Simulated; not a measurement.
# ThRu3B2 (ThB2Ru3-type): Hubbard U from linear response, part 2 of 4

Aim: compute U for the open shells of ThRu3B2 (ThB2Ru3-type) from the response of their occupations, under several protocols, and apply it.

DFT with U by linear response, scalar-relativistic, plane waves, PAW.

## (3) PBE, self-consistent, started from U = 0, 2×2×2 q-mesh, all-electron orthogonalised atomic projectors

Input file input.yaml:

```yaml
crystal:
  lattice:
    - [5.5355618425, 0.0, 0.0]
    - [-2.7677809212, 4.7939371798, 0.0]
    - [0.0, 0.0, 3.0616190397]
  atoms:
    - { symbol: Th, position: [0.0, 0.0, 0.0] }
    - { symbol: B, position: [0.3333333333, 0.6666666667, 0.0] }
    - { symbol: B, position: [0.6666666667, 0.3333333333, 0.0] }
    - { symbol: Ru, position: [0.5, 0.0, 0.5] }
    - { symbol: Ru, position: [0.5, 0.5, 0.5] }
    - { symbol: Ru, position: [0.0, 0.5, 0.5] }
basis:
  ecutwfc: 420
  ecutrho_ratio: 4
kpoints:
  mp_grid: { grid: [6, 6, 8] }
hamiltonian:
  xc: pbe
  hubbard:
    sites: [{ species: Th, l: f, u_eff: self-consistent }]
    lr: { qmesh: [2, 2, 2], max_cycles: 8 }
scf:
  occupations: { method: gaussian, width: 0.05 }
output:
  forces: true
  stress: true
  eigenvalues: true
  populations: true
  hubbard: { sites: [{ species: Th, l: f }] }
  dos: { projected: true, de: 0.02 }
  write_density: true
  write_potential: true
  elf: true
  volumetric_format: npy
```

Run with:

```console
dft run input.yaml --threads 8 --pin off --max-ram 12288MiB --backend cpu --events-out ev --progress --plain --runs-dir out
```

Output:

```text
Warning: output.stress: scf.convergence.dr2_threshold = 1e-7 eV (the SCF's general default) is looser than the 6e-10 eV advised for a printed stress (1e-10 eV for each atom of the cell: 6). What an SCF threshold leaves in a stress goes as its square root, and in the free energy as the threshold itself, and one threshold admits the most on a small cell: of the crystals measured, under no hybrid functional and no lock of the moments, on runs that ended without the residual-converged pass, on stresses that held no estimate of that error, the worst erred by over 100 MPa in a component at 1e-7 eV an atom and by under 5 at 1e-10. Set scf.convergence.dr2_threshold to 6e-10 eV or tighter. The threshold is an SCF's pass mark: one that does not reach it within its budget of iterations ends unconverged, or closes short of it on a stop that the run arms, and scf.convergence.dr2_threshold's page says what that costs each kind of run
Warning: RAYON_NUM_THREADS=8 ignored (pool sized by the plan → 8); use --threads N
Th: projections on atomic orbitals take those of the free atom [Xe 4f14 5d10] 5f0 6s2 6p6 6d2 7s2, of charge +0.00 (hamiltonian.pseudopotentials.projection_atoms); the dataset's partial waves leave at most 9.8e-5 of an orbital's norm unspanned inside its sphere
B: projections on atomic orbitals take those of the free atom [He] 2s2 2p1, of charge +0.00 (hamiltonian.pseudopotentials.projection_atoms); the dataset's partial waves leave at most 3.0e-9 of an orbital's norm unspanned inside its sphere
Ru: projections on atomic orbitals take those of the free atom [Ar 3d10] 4s2 4p6 4d7 5s1, of charge +0.00 (hamiltonian.pseudopotentials.projection_atoms); the dataset's partial waves leave at most 8.1e-6 of an orbital's norm unspanned inside its sphere
Engine: dft, aarch64-unknown-linux-gnu
Pseudopotentials: kind: paw
Pseudopotential: Th, paw, valence charge 12, recommended cutoff 420 eV (normal), Th.paw
Pseudopotential: B, paw, valence charge 3, recommended cutoff 420 eV (normal), B.paw
Pseudopotential: Ru, paw, valence charge 16, recommended cutoff 420 eV (normal), Ru.paw
Functional definition: PBE
  parameter kappa = 0.804
  parameter beta = 0.06672455060314922
  exchange = pbe_x(kappa = kappa, mu = beta*pi^2/3)
  correlation = pbe_c(beta = beta)
davidson cushion auto → off  (block headroom 7 ≥ Hubbard manifold empty extent 7; pin scf.eigensolver.cushion to override)
LR-U cycle 1: input U_eff = [0.000] eV
Crystal: 6 atoms, lattice volume = 81.247 Å³
Basis set: ecut = 420 eV, 1571 PW (Γ), exchange–correlation on 80×80×48 points (8 copies of the dense FFT grid, shifted against one another)
Bands: 40, of which v1, the nominal top of the filled ones, is band 33 counted from 1 (32 counted from 0)
Symmetry: 24 space group operations
Space group: P6/mmm (ITA 191), of the structure as read, at distance tolerance 4.3e-5 Å
k-points: 35 of 288
Non-local potential: Th, projectors of the file, l = 0: 3, l = 1: 2, l = 2: 2, l = 3: 3
Non-local potential: B, projectors of the file, l = 0: 2, l = 1: 2, l = 2: 1
Non-local potential: Ru, projectors of the file, l = 0: 3, l = 1: 2, l = 2: 2, l = 3: 1
PAW form: soft (Blöchl's): semilocal exchange-correlation on the pseudo side does not see the compensation charge
PAW one-centre angular grid: Th, 590 points (default); XC on 64 Gauss nodes
PAW one-centre angular grid: B, 110 points (default); XC on 64 Gauss nodes
PAW one-centre angular grid: Ru, 590 points (default); XC on 64 Gauss nodes
Initial density: superposition of atomic densities (chi_scale 0.1, normalization cell, long waves kept (reshape's long-wave potential 0.00 eV rms))
Initial wavefunctions: pseudopotential atomic-orbital guess
Functional: x = pbe(κ = 0.804, μ = 0.2195149727645171), c = pbe(β = 0.06672455060314922)
SCF iter   1: F=—  HF=-31198.343923 eV  |F-HF|=—  |Δ(HF+E_count)|=         —  Δρ=2.92e-1  dr2=1.62e2  ethr=1.00e-1  ⟨swp⟩=3.0  Hψ=3859  notcnv=0
preconditioner: auto → Kerker (q_TF=auto, 2.635 Å⁻¹)  [metal: Δε(μ)=0.038 eV  Ē_g=6.914 eV  σ=0.050 eV  W_gap=0.36  n_scr=32 (ndim 8)  ℏωp=26.1 eV  f_vac=0.000  D(μ)=4.33/eV (n_scr^D=44)]
SCF iter   2: F=—  HF=-31187.395540 eV  |F-HF|=—  |Δ(HF+E_count)|=    1.09e1  Δρ=1.15e-1  dr2=1.81e1  ethr=1.00e-1  ⟨swp⟩=5.9  Hψ=4346  notcnv=0
SCF iter   3: F=—  HF=-31185.150066 eV  |F-HF|=—  |Δ(HF+E_count)|=    2.25e0  Δρ=5.37e-2  dr2=4.37e0  ethr=2.74e-2  ⟨swp⟩=2.7  Hψ=2845  notcnv=0  defer=18
iter 4 solved again at ethr=4.20e-4 eV; its pass at ethr=6.63e-3 eV (dr2=2.77e-1 eV) is discarded
SCF iter   4: F=—  HF=-31184.655992 eV  |F-HF|=—  |Δ(HF+E_count)|=   4.94e-1  Δρ=1.63e-2  dr2=2.70e-1  ethr=4.20e-4  ⟨swp⟩=4.2  Hψ=6745  notcnv=0  defer=3
SCF iter   5: F=—  HF=-31184.585893 eV  |F-HF|=—  |Δ(HF+E_count)|=   7.01e-2  Δρ=2.96e-3  dr2=1.32e-2  ethr=4.10e-4  ⟨swp⟩=6.3  Hψ=3893  notcnv=0  defer=9
SCF iter   6: F=—  HF=-31184.587387 eV  |F-HF|=—  |Δ(HF+E_count)|=   1.49e-3  Δρ=2.50e-3  dr2=1.28e-2  ethr=2.00e-5  ⟨swp⟩=5.5  Hψ=4005  notcnv=0  defer=4
SCF iter   7: F=—  HF=-31184.586264 eV  |F-HF|=—  |Δ(HF+E_count)|=   1.12e-3  Δρ=1.09e-3  dr2=1.78e-3  ethr=1.95e-5  ⟨swp⟩=3.0  Hψ=2679  notcnv=0  defer=5
SCF iter   8: F=—  HF=-31184.586157 eV  |F-HF|=—  |Δ(HF+E_count)|=   1.07e-4  Δρ=4.36e-4  dr2=2.25e-4  ethr=2.70e-6  ⟨swp⟩=4.8  Hψ=3617  notcnv=0  defer=3
SCF iter   9: F=—  HF=-31184.586106 eV  |F-HF|=—  |Δ(HF+E_count)|=   5.16e-5  Δρ=1.33e-4  dr2=3.01e-5  ethr=3.41e-7  ⟨swp⟩=4.1  Hψ=2896  notcnv=0  defer=1
[... 7 lines left out ...]
SCF 1 converged in 16 iterations: F = -31184.586106 eV  dr2 = 7.55e-12
NSCF: frozen V_eff on 35 k-points
NSCF: frozen V_eff on 130 k-points
DFPT response loops at q = (0, -0.5, 0) (fractional): preconditioner auto → Kerker (q_TF=auto, 2.635 Å⁻¹) (partly filled bands, converged f_vac=0.000); β = 1.00, the filter's whole step (`scf.mixing.beta` (0.50) is not read by the response loops under this deck's `scf.mixing.preconditioner`; to damp them name `kerker` or `kerker_dos`, under which they read `scf.mixing.beta`, and type it under 1.00, their step now; both keys bind the ground state too); Broyden in place of MSR1
NSCF: frozen V_eff on 130 k-points
DFPT response loops at q = (0, -0.5, -0.5) (fractional): mixed as the last ones told, above
NSCF: frozen V_eff on 35 k-points
DFPT response loops at q = (0, 0, 0) (fractional): mixed as the last ones told, above
NSCF: frozen V_eff on 70 k-points
DFPT response loops at q = (0, 0, -0.5) (fractional): mixed as the last ones told, above
LR-U cycle 1: largest |computed − input| of the U and V asked for = 1.8940 eV
LR-U cycle 2: input U_eff = [1.894] eV
Initial density: handed on by an earlier stage of this run
Initial wavefunctions: pseudopotential atomic-orbital guess (no wavefunctions were taken with the density)
[... 2 lines left out ...]
preconditioner: auto → Kerker (q_TF=auto, 2.635 Å⁻¹)  [metal: Δε(μ)=0.022 eV  Ē_g=7.529 eV  σ=0.050 eV  W_gap=0.24  n_scr=32 (ndim 8)  ℏωp=26.1 eV  f_vac=0.000  D(μ)=5.74/eV (n_scr^D=68)]
[... 4 lines left out ...]
eigensolver tolerance schedule: the retry pair's looser diagonalisation over-reported the residual by 0.20 of it (diagonalisation noise at 0.22 of the residual, at the tolerance the schedule requests for it); recorded, not acted on — ethr = c·dr2/N_el stays at c = 1.0e-1
[... 7 lines left out ...]
SCF 2 converged in 11 iterations: F = -31184.001946 eV  dr2 = 2.93e-12
NSCF: frozen V_eff on 35 k-points
NSCF: frozen V_eff on 130 k-points
DFPT response loops at q = (0, -0.5, 0) (fractional): mixed as the last ones told, above
NSCF: frozen V_eff on 130 k-points
DFPT response loops at q = (0, -0.5, -0.5) (fractional): mixed as the last ones told, above
NSCF: frozen V_eff on 35 k-points
DFPT response loops at q = (0, 0, 0) (fractional): mixed as the last ones told, above
NSCF: frozen V_eff on 70 k-points
DFPT response loops at q = (0, 0, -0.5) (fractional): mixed as the last ones told, above
LR-U cycle 2: largest |computed − input| of the U and V asked for = 0.0395 eV
LR-U cycle 3: input U_eff = [1.934] eV
[... 2 lines left out ...]
preconditioner: auto → Kerker (q_TF=auto, 2.635 Å⁻¹)  [metal: Δε(μ)=0.011 eV  Ē_g=7.482 eV  σ=0.050 eV  W_gap=0.12  n_scr=32 (ndim 8)  ℏωp=26.1 eV  f_vac=0.000  D(μ)=5.90/eV (n_scr^D=68)]
[... 8 lines left out ...]
SCF 3 converged in 8 iterations: F = -31183.991112 eV  dr2 = 1.39e-12
NSCF: frozen V_eff on 35 k-points
NSCF: frozen V_eff on 130 k-points
DFPT response loops at q = (0, -0.5, 0) (fractional): mixed as the last ones told, above
NSCF: frozen V_eff on 130 k-points
DFPT response loops at q = (0, -0.5, -0.5) (fractional): mixed as the last ones told, above
NSCF: frozen V_eff on 35 k-points
DFPT response loops at q = (0, 0, 0) (fractional): mixed as the last ones told, above
NSCF: frozen V_eff on 70 k-points
DFPT response loops at q = (0, 0, -0.5) (fractional): mixed as the last ones told, above
LR-U cycle 3: largest |computed − input| of the U and V asked for = 0.0038 eV
LR-U result after 3 cycle(s), on the 2×2×2 q mesh at shift [0, 0, 0]:
  orbit [0]: n₀ = 0.5711, χ₀ = -0.2095 eV⁻¹, χ = -0.1490 eV⁻¹, U = 1.937 eV (written back: yes)
  q = [0.0000, 0.0000, 0.0000], weight 0.1250: sites [0] shifted on 35 pairs of k-points with 40 bands, 5 passes, the loops' stops and last bands leave some 5.9e-5 eV⁻¹ in χ
  q = [0.0000, 0.0000, -0.5000], weight 0.1250: sites [0] shifted on 35 pairs of k-points with 40 bands, 5 passes, the loops' stops and last bands leave some 5.3e-5 eV⁻¹ in χ
  q = [0.0000, -0.5000, 0.0000], weight 0.3750: sites [0] shifted on 65 pairs of k-points with 40 bands, 5 passes, the loops' stops and last bands leave some 1.1e-4 eV⁻¹ in χ
  q = [0.0000, -0.5000, -0.5000], weight 0.3750: sites [0] shifted on 65 pairs of k-points with 40 bands, 5 passes, the loops' stops and last bands leave some 5.5e-5 eV⁻¹ in χ
SCF iter   1: F=—  HF=-31195.777997 eV  |F-HF|=—  |Δ(HF+E_count)|=         —  Δρ=2.49e-1  dr2=1.05e2  ethr=3.10e-3  ⟨swp⟩=5.0  Hψ=4533  notcnv=0
preconditioner: auto → Kerker (q_TF=auto, 2.635 Å⁻¹)  [metal: Δε(μ)=0.019 eV  Ē_g=7.382 eV  σ=0.050 eV  W_gap=0.21  n_scr=32 (ndim 8)  ℏωp=26.1 eV  f_vac=0.000  D(μ)=5.21/eV (n_scr^D=56)]
SCF iter   2: F=—  HF=-31184.915000 eV  |F-HF|=—  |Δ(HF+E_count)|=    1.09e1  Δρ=8.13e-2  dr2=7.84e0  ethr=3.10e-3  ⟨swp⟩=4.2  Hψ=3862  notcnv=0  defer=64
SCF iter   3: F=—  HF=-31184.118662 eV  |F-HF|=—  |Δ(HF+E_count)|=   7.96e-1  Δρ=3.31e-2  dr2=1.04e0  ethr=3.10e-3  ⟨swp⟩=2.5  Hψ=2442  notcnv=0  defer=69
SCF iter   4: F=—  HF=-31184.022542 eV  |F-HF|=—  |Δ(HF+E_count)|=   9.61e-2  Δρ=9.84e-3  dr2=1.99e-1  ethr=1.57e-3  ⟨swp⟩=3.6  Hψ=2945  notcnv=0  defer=58
SCF iter   5: F=—  HF=-31183.999458 eV  |F-HF|=—  |Δ(HF+E_count)|=   2.31e-2  Δρ=5.17e-3  dr2=6.76e-2  ethr=3.01e-4  ⟨swp⟩=2.0  Hψ=1572  notcnv=0  defer=60
SCF iter   6: F=—  HF=-31183.991451 eV  |F-HF|=—  |Δ(HF+E_count)|=   8.01e-3  Δρ=1.79e-3  dr2=8.84e-3  ethr=1.02e-4  ⟨swp⟩=2.0  Hψ=1679  notcnv=0  defer=62
SCF iter   7: F=—  HF=-31183.990223 eV  |F-HF|=—  |Δ(HF+E_count)|=   1.23e-3  Δρ=5.47e-4  dr2=8.27e-4  ethr=1.34e-5  ⟨swp⟩=1.9  Hψ=1632  notcnv=0  defer=62
SCF iter   8: F=—  HF=-31183.990088 eV  |F-HF|=—  |Δ(HF+E_count)|=   1.35e-4  Δρ=1.27e-4  dr2=4.45e-5  ethr=1.25e-6  ⟨swp⟩=1.9  Hψ=1634  notcnv=0  defer=62
SCF iter   9: F=—  HF=-31183.990079 eV  |F-HF|=—  |Δ(HF+E_count)|=   9.25e-6  Δρ=4.07e-5  dr2=4.46e-6  ethr=6.74e-8  ⟨swp⟩=2.0  Hψ=1648  notcnv=0  defer=63
SCF iter  10: F=-31183.990078 eV  HF=-31183.990078 eV  |F-HF|=1.19e-8  |Δ(HF+E_count)|=   7.53e-7  Δρ=3.77e-6  dr2=1.45e-8  ethr=1.52e-10  ⟨swp⟩=14.7  Hψ=11790  notcnv=0
SCF 4 converged in 10 iterations: F = -31183.990078 eV  dr2 = 1.45e-8
SCF converged after 10 iterations
Free energy (F): -31183.990078 eV
Harris-Foulkes:  -31183.990078 eV  (|F-HF|=1.19e-8)
Internal energy: -31183.982701 eV  (E = F + TS)
E sigma→0 (E₀):  -31183.986390 eV
Entropy (-TS):   -0.007377 eV (-1.230 meV/atom)
Fermi energy:    19.476035 eV
--- Per-component energies (eV) ---
  E_band       = -197.768403
  E_kinetic    = 1870.889104
  E_local      = -5199.254664  (includes V_loc(G=0)·N_el)
  E_nonlocal   = 1212.025221
  E_hartree    = 1805.926276
  E_xc         = -1028.238632
  E_vxc        = -976.233330  (∫ρ·V_xc dr)
  E_hubbard    = 0.529552  (on-site DFT+U / exact-exchange correction)
  E_vhub       = 0.506148  (the Hubbard potential's part of the band-sum identity)
  E_paw        = -22588.478336  (= ΣΔE_a)
  E_vpaw       = -717.561914  (= ΣTr[D̂ρ^β])
  E_aug_tail   = -0.000550  (compensation charges beyond the density's cutoff)
  E_ewald      = -7257.380671
  E_smearing   = -0.007377  (= −TS)
  E_closure    = -0.000000  (closes the sum)
  Σ components = -31183.990078   (vs F -31183.990078, Δ=0.00e0)
--- Forces (eV/Å), atoms counted from 1 ---
  atom   1  Th    -0.00000000    -0.00000000    -0.00000000
  atom   2  B     -0.00000000     0.00000000    -0.00000000
  atom   3  B      0.00000000    -0.00000000     0.00000000
  atom   4  Ru    -0.00000000    -0.00000000     0.00000000
  atom   5  Ru    -0.00000000     0.00000000     0.00000000
  atom   6  Ru     0.00000000     0.00000000     0.00000000
  max |Σ_I F_I| component: 1.85e-17 eV/Å
--- Stress (GPa, compression-positive) ---
        3.625471       0.000000      -0.000000
        0.000000       3.625471      -0.000000
       -0.000000      -0.000000       2.965941
  P = ⅓ Tr σ = 3.4056 GPa (34.056 kbar)
--- Band table (eV; the first three rows and the last of 35) ---
  k-point 0: bands = ["-52.7858", "-52.7223", "-52.7223", "-23.2997", "-22.8719", "-22.8719", "-22.8116", "-22.7398", "-22.7398", "-22.5454", "-22.5454", "-22.4208", "-19.7200", "2.2382", "2.2382", "4.1475", "9.3939", "13.5030", "13.5030", "13.7543", "14.7070", "14.7829", "15.1563", "16.1533", "16.1533", "17.7790", "17.7790", "18.5249", "18.5249", "19.5728", "19.5728", "19.7365", "19.7365", "19.7724", "19.7989", "21.4039", "21.4230", "21.8033", "21.8033", "22.7415"]
  k-point 1: bands = ["-52.7839", "-52.7204", "-52.7204", "-23.2967", "-22.8690", "-22.8690", "-22.8379", "-22.7636", "-22.7636", "-22.5433", "-22.5433", "-22.4191", "-19.6592", "2.3062", "2.3062", "3.3832", "9.6668", "12.8847", "13.8101", "13.8101", "14.7857", "15.6605", "15.7084", "16.3037", "16.3037", "17.0468", "17.0468", "18.5869", "18.5869", "19.0611", "19.0611", "19.5215", "20.3953", "20.5874", "20.5874", "21.1441", "21.4316", "21.8486", "21.8486", "22.5827"]
  k-point 2: bands = ["-52.7794", "-52.7158", "-52.7158", "-23.2892", "-22.9010", "-22.8617", "-22.8617", "-22.8205", "-22.8205", "-22.5380", "-22.5380", "-22.4149", "-19.5097", "1.8829", "2.4778", "2.4778", "10.4202", "11.9064", "14.5361", "14.6244", "14.6244", "16.0424", "16.0424", "16.5837", "16.7232", "16.7232", "16.8528", "18.5190", "18.5190", "18.7428", "18.7428", "18.9706", "19.9944", "19.9944", "20.6424", "21.4524", "21.8804", "22.0621", "22.0621", "23.0028"]
  k-point 34: bands = ["-52.7421", "-52.7421", "-52.7105", "-23.0349", "-23.0349", "-22.9427", "-22.9427", "-22.9008", "-22.7663", "-22.6187", "-22.5033", "-22.5033", "-19.2984", "0.2722", "2.7816", "2.7816", "11.9370", "11.9370", "14.3386", "14.3386", "14.7848", "15.6645", "15.6645", "15.9915", "16.2937", "16.2937", "16.8481", "18.6550", "18.6550", "18.7517", "18.7517", "19.0079", "20.1907", "20.2345", "20.5232", "20.5232", "21.7477", "22.3482", "22.3482", "23.2330"]
Occupation matrices written to <dir>
--- Löwdin populations: 6 sites ---
  site symbol       q [e]
     0     Th     11.7910
     1      B      3.5452
     2      B      3.5452
     3     Ru     15.6501
     4     Ru     15.6501
     5     Ru     15.6501
  spilling = 0.002550 (of n_electrons = 66.000000)
--- Occupation matrices: 1 shell (run DFT+U table (all-electron-ortho-atomic); ε = 6.99e-4) ---
  Th0 f_5F: site group D6h (6/mmm)
  Th0 f_5F -      Tr n = 0.2854  λ = 0.026 0.037 0.037 0.037 0.049 0.049 0.049  [y(3x2-y2) 1.00 B2u(1.00) | 3× z3 0.33 E1u(0.67) | 3× z(x2-y2) 0.33 E2u(0.67)]
  Tr n, λ and their labels are of the run-group-symmetrised matrices; stabiliser: 48 of 48 elements of G0×{1,Θ} (closed), max defect 3.4e-16 at τ = 1.5e-4
```

Run time: 55 s. Hardware: 8 threads of Arm Neoverse V2, shared host; peak memory 0.93 GiB.

Read off: volume 13.541 Å³/atom, pressure 3.41 GPa, metallic.

U = χ0⁻¹ − χ⁻¹ is taken from the full response matrices; their on-site elements and the result:

| shell on atoms | occupation in the state that responds | χ0 (1/eV) | χ (1/eV) | U (eV) |
| --- | --- | --- | --- | --- |
| Th 1 | 0.57 | -0.21 | -0.149 | 1.94 |

It took 3 cycles of U.

States per cell in windows of 1 eV (zero at the Fermi level), total and by projection:

| from | to | total | Ru 4d | B 2p | Th 6d | Th 5f |
| --- | --- | --- | --- | --- | --- | --- |
| -7 | -6 | 0.31 | 0.09 | 0.04 | 0.02 | 0.00 |
| -6 | -5 | 1.33 | 0.59 | 0.42 | 0.09 | 0.01 |
| -5 | -4 | 4.53 | 2.58 | 1.24 | 0.24 | 0.03 |
| -4 | -3 | 6.10 | 3.95 | 1.10 | 0.54 | 0.07 |
| -3 | -2 | 5.34 | 3.54 | 0.89 | 0.45 | 0.07 |
| -2 | -1 | 5.58 | 4.15 | 0.34 | 0.62 | 0.13 |
| -1 | 0 | 6.60 | 5.18 | 0.42 | 0.48 | 0.22 |
| 0 | 1 | 2.68 | 1.41 | 0.29 | 0.58 | 0.19 |
| 1 | 2 | 2.42 | 1.31 | 0.29 | 0.34 | 0.30 |

Below -7 eV the file holds 3.8 more states, down to its end at -10 eV.

[end of part 2 of 4]
